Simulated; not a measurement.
**TaC+ (quintet): correlated methods under varied settings**

Aim: run TaC+ (quintet) at one geometry under a spread of methods and options, and see what each costs and gives.

Computed with an electronic-structure code, Gaussian basis. Level: the settings change from run to run.

23 further runs of the same task are left out: 11 for a known fault of the program, 5 that didn't finish, 7 set aside as unsound or not needed. Runs told in other sessions of the task aren't counted.

**1. The geometry**

The geometry is a PBE0/def2-TZVP stationary point (not a proven minimum) of the parent state, kept for this charge and spin. No spin-orbit coupling is included. Elements past krypton take def2 core potentials.

2 atoms, charge 1, spin multiplicity 5.

Atoms are counted from 1 here; the program's logs count them from 0.

Bond lengths: Ta1–C2 1.764 Å.

As a file:

```
Ta    0.00000    0.00000    0.00000
C     0.00000    0.00000    1.76420
```

**2. BCCD(T) on ROHF/def2-SVP**

Contents of in.yaml:

```yaml
crystal:
  periodic: [false, false, false]
  atoms:
    - {symbol: Ta, position_ang: [0.000000, 0.000000, 0.000000]}
    - {symbol: C, position_ang: [0.000000, 0.000000, 1.764200]}
basis:
  gaussian: {orbitals: def2-SVP}
total_charge: 1
magnetization: {spin_polarized: false, initial_magnetization: 4}
hamiltonian: {pseudopotentials: {relativity: scalar}}
correlation: {method: bccd_t, electrons: outside_noble_gas}
output: {forces: true}
```

Launch:

```bash
> dft run in.yaml --threads 1 --pin off --events-out ev --progress --plain --max-ram 2393MiB
```

The log of the run (excerpt; [...] marks lines left out):

```text
Functional definition: HF
  name "HF"
  cite "Fock, Z. Phys. 61, 126 (1930) doi:10.1007/BF01340294"
  parent pbe
[...]
461 factors; integrals over basis functions are off by at most 1.1e-3 eV
[...]
mean field -2551.03460718 eV, -93.7487926605 hartree, gradient 2.3e-6 eV, S^2 6.000000; 29 other end points of the search recorded, 0 dependent functions left out
[...]
determinant -2551.03460718 eV, -93.7487926605 hartree, with singles and doubles -2555.84510731 eV, -93.9255752795 hartree
determinant -2550.97947326 eV, -93.7467665264 hartree, with singles and doubles -2555.80704818 eV, -93.9241766323 hartree
determinant -2550.19634683 eV, -93.7179871609 hartree, with singles and doubles -2554.95031793 eV, -93.8926923763 hartree
determinant -2549.94371720 eV, -93.7087031931 hartree, with singles and doubles -2554.82194574 eV, -93.8879747853 hartree
determinant -2549.70076206 eV, -93.6997747565 hartree, with singles and doubles -2554.79883335 eV, -93.8871254208 hartree
determinant -2549.42497820 eV, -93.6896398865 hartree, with singles and doubles -2554.25439419 eV, -93.8671176506 hartree
determinant -2548.84622711 eV, -93.6683711761 hartree, with singles and doubles -2553.40669795 eV, -93.8359653886 hartree
determinant -2548.71956325 eV, -93.6637163654 hartree, with singles and doubles -2552.57310555 eV, -93.8053314329 hartree
[...]
determinant -2548.48492067 eV, -93.6550934095 hartree, with singles and doubles -2553.06419118 eV, -93.8233784967 hartree
determinant -2548.39806099 eV, -93.6519013753 hartree, with singles and doubles -2552.94612999 eV, -93.8190398279 hartree
determinant -2548.00026865 eV, -93.6372827764 hartree, with singles and doubles -2552.61615526 eV, -93.8069134804 hartree
determinant -2547.90016106 eV, -93.6336038902 hartree, with singles and doubles -2552.07745000 eV, -93.7871164272 hartree
determinant -2547.84403910 eV, -93.6315414460 hartree, with singles and doubles -2552.15912499 eV, -93.7901179278 hartree
determinant -2551.03460718 eV, -93.7487926605 hartree, with singles and doubles -2555.84835545 eV, -93.9256946467 hartree
determinant -2550.97947326 eV, -93.7467665264 hartree, with singles and doubles -2555.81104663 eV, -93.9243235728 hartree
[...]
5 core orbitals not correlated: weight in the atoms' cores, before any rotation towards them, 0.990 or more for the frozen orbitals, at most 0.007 for the correlated occupied ones
reference -2551.03460718 eV, -93.7487926605 hartree; 6, 2 occupied and 35, 39 virtual orbitals, 461 factors
second order -4.41448377 eV of doubles, -0.05853871 eV of singles
cycle   1  -4.77734097 eV  change    3.6e-2 eV  update   1.8e-2
[...]
cycle  21  -4.78242545 eV  change   -7.2e-8 eV  update   1.0e-7
perturbative correction -0.28422584 eV, -0.0104451070 hartree
[...]
Total energy: -2556.10125847 eV, -93.9349886612 hartree
Relativity: scalar
Atom 0 at     0.000000     0.000000     0.000000 Å, force     0.000000     0.000000    -5.794420 eV/Å
Atom 1 at     0.000000     0.000000     1.764200 Å, force    -0.000000    -0.000000     5.794420 eV/Å
Dipole moment:     0.000000    -0.000000    -0.448604 e Å
```

Run time: 15 s. Hardware: 1 thread of Arm Neoverse V1, shared host.

From the report: correlation -5.0667 eV; largest double amplitude 0.08.

**3. BCCD(T) on ROHF/def2-SVP**

in.yaml: that of step 2 with these lines changed.

```diff
@@ -9,4 +9,3 @@
 magnetization: {spin_polarized: false, initial_magnetization: 4}
-hamiltonian: {pseudopotentials: {relativity: scalar}}
-correlation: {method: bccd_t, electrons: outside_noble_gas}
-output: {forces: true}
+correlation: {method: bccd_t, electrons: valence, diis_vectors: 4}
+accuracy: high
```

Launched as before.

The log of the run (excerpt; [...] marks lines left out):

```text
Functional definition: HF
  name "HF"
  cite "Fock, Z. Phys. 61, 126 (1930) doi:10.1007/BF01340294"
  parent pbe
[...]
917 factors; integrals over basis functions are off by at most 3.3e-9 eV
[...]
mean field -2550.64611986 eV, -93.7345160148 hartree, gradient 2.1e-8 eV, S^2 6.000000; 32 other end points of the search recorded, 0 dependent functions left out
[...]
determinant -2550.64611986 eV, -93.7345160148 hartree, with singles and doubles -2558.73966042 eV, -94.0319481443 hartree
determinant -2550.59100326 eV, -93.7324905171 hartree, with singles and doubles -2558.70521008 eV, -94.0306821177 hartree
determinant -2549.80518269 eV, -93.7036121438 hartree, with singles and doubles -2557.82692205 eV, -93.9984056279 hartree
determinant -2549.55566635 eV, -93.6944425873 hartree, with singles and doubles -2557.55430469 eV, -93.9883871247 hartree
[...]
determinant -2547.50823035 eV, -93.6192007023 hartree, with singles and doubles -2554.99807195 eV, -93.8944473041 hartree
determinant -2547.45587226 eV, -93.6172765780 hartree, with singles and doubles -2555.06560561 eV, -93.8969291205 hartree
determinant -2550.64611986 eV, -93.7345160148 hartree, with singles and doubles -2558.74292653 eV, -94.0320681716 hartree
determinant -2550.59100326 eV, -93.7324905171 hartree, with singles and doubles -2558.70836298 eV, -94.0307979849 hartree
1 core orbitals not correlated: weight in the atoms' cores, before any rotation towards them, 1.000 or more for the frozen orbitals, at most 0.000 for the correlated occupied ones
reference -2550.64611986 eV, -93.7345160148 hartree; 10, 6 occupied and 35, 39 virtual orbitals, 917 factors
second order -7.81262448 eV of doubles, -0.12059307 eV of singles
cycle   1  -8.05071011 eV  change    4.6e-2 eV  update   1.8e-2
[...]
cycle  35  -8.06307572 eV  change    1.2e-9 eV  update   1.2e-9
perturbative correction -0.40225362 eV, -0.0147825477 hartree
Total energy: -2559.11144919 eV, -94.0456111298 hartree
```

Wall time 34 s (1 thread of Arm Neoverse V1, shared host); peak memory 0.25 GiB.

From the report: correlation -8.4653 eV; largest double amplitude 0.08.

**4. CCSD(T) on UHF/def2-SVP**

Contents of in.yaml:

```yaml
crystal:
  periodic: [false, false, false]
  atoms:
    - {symbol: Ta, position_ang: [0.000000, 0.000000, 0.000000]}
    - {symbol: C, position_ang: [0.000000, 0.000000, 1.764200]}
basis:
  gaussian: {orbitals: def2-SVP}
total_charge: 1
magnetization: {spin_polarized: true, initial_magnetization: 4}
correlation: {method: ccsd_t, electrons: all}
accuracy: high
```

The command is unchanged.

The log of the run (excerpt; [...] marks lines left out):

```text
Functional definition: HF
  name "HF"
  cite "Fock, Z. Phys. 61, 126 (1930) doi:10.1007/BF01340294"
  parent pbe
[...]
917 factors; integrals over basis functions are off by at most 3.3e-9 eV
[...]
mean field -2550.85253752 eV, -93.7421017239 hartree, gradient 3.5e-8 eV, S^2 6.163338; 34 other end points of the search recorded, 0 dependent functions left out
determinant -2550.85253752 eV, -93.7421017239 hartree, with singles and doubles -2558.79192088 eV, -94.0338686810 hartree
determinant -2550.77189490 eV, -93.7391381622 hartree, with singles and doubles -2558.76111216 eV, -94.0327364812 hartree
determinant -2549.94501343 eV, -93.7087508289 hartree, with singles and doubles -2557.88039979 eV, -94.0003708986 hartree
determinant -2549.73171980 eV, -93.7009124325 hartree, with singles and doubles -2557.68505122 eV, -93.9931919710 hartree
[...]
determinant -2547.71875607 eV, -93.6269373796 hartree, with singles and doubles -2555.05256585 eV, -93.8964499181 hartree
determinant -2547.71496498 eV, -93.6267980598 hartree, with singles and doubles -2554.38955443 eV, -93.8720846979 hartree
determinant -2547.70597143 eV, -93.6264675531 hartree, with singles and doubles -2554.39109597 eV, -93.8721413486 hartree
determinant -2550.85253752 eV, -93.7421017239 hartree, with singles and doubles -2558.79979514 eV, -94.0341580547 hartree
determinant -2550.77189490 eV, -93.7391381622 hartree, with singles and doubles -2558.76687500 eV, -94.0329482618 hartree
reference -2550.85253752 eV, -93.7421017239 hartree; 11, 7 occupied and 35, 39 virtual orbitals, 917 factors
second order -7.44554712 eV of doubles, -0.00000000 eV of singles
cycle   1  -7.94725833 eV  change   -7.0e-7 eV  update   4.6e-6
[...]
cycle  18  -7.94726043 eV  change  -8.1e-10 eV  update  5.9e-10
perturbative correction -0.35777458 eV, -0.0131479732 hartree
Total energy: -2559.15757253 eV, -94.0473061310 hartree
```

Run time: 47 s. Hardware: 1 thread of Arm Neoverse V1, shared host.

From the report: ⟨S²⟩ of the determinant 6.163 (pure quintet: 6.00); correlation -8.3050 eV; T1 0.043; largest double amplitude 0.09.

**5. All runs side by side**

| level | correlated | functions | energy (eV) | time |
| --- | --- | --- | --- | --- |
| BCCD(T) on ROHF/def2-SVP (relativity set) | outside noble gas | 46 | -2556.1013 | 15 s |
| BCCD(T) on ROHF/def2-SVP | valence | 46 | -2559.1114 | 34 s |
| CCSD(T) on UHF/def2-SVP | all | 46 | -2559.1576 | 47 s |

**6. Outcome**

```
quantity                                            value
    runs                                                3
quickest  BCCD(T) on ROHF/def2-SVP (relativity set), 15 s
 slowest                    CCSD(T) on UHF/def2-SVP, 47 s
```

In words: Total energies in different bases, with other cores or another treatment of relativity can't be set against each other. CCSD(T) on UHF/def2-SVP took 3 times as long as BCCD(T) on ROHF/def2-SVP (relativity set); the jobs differ in more than the method.
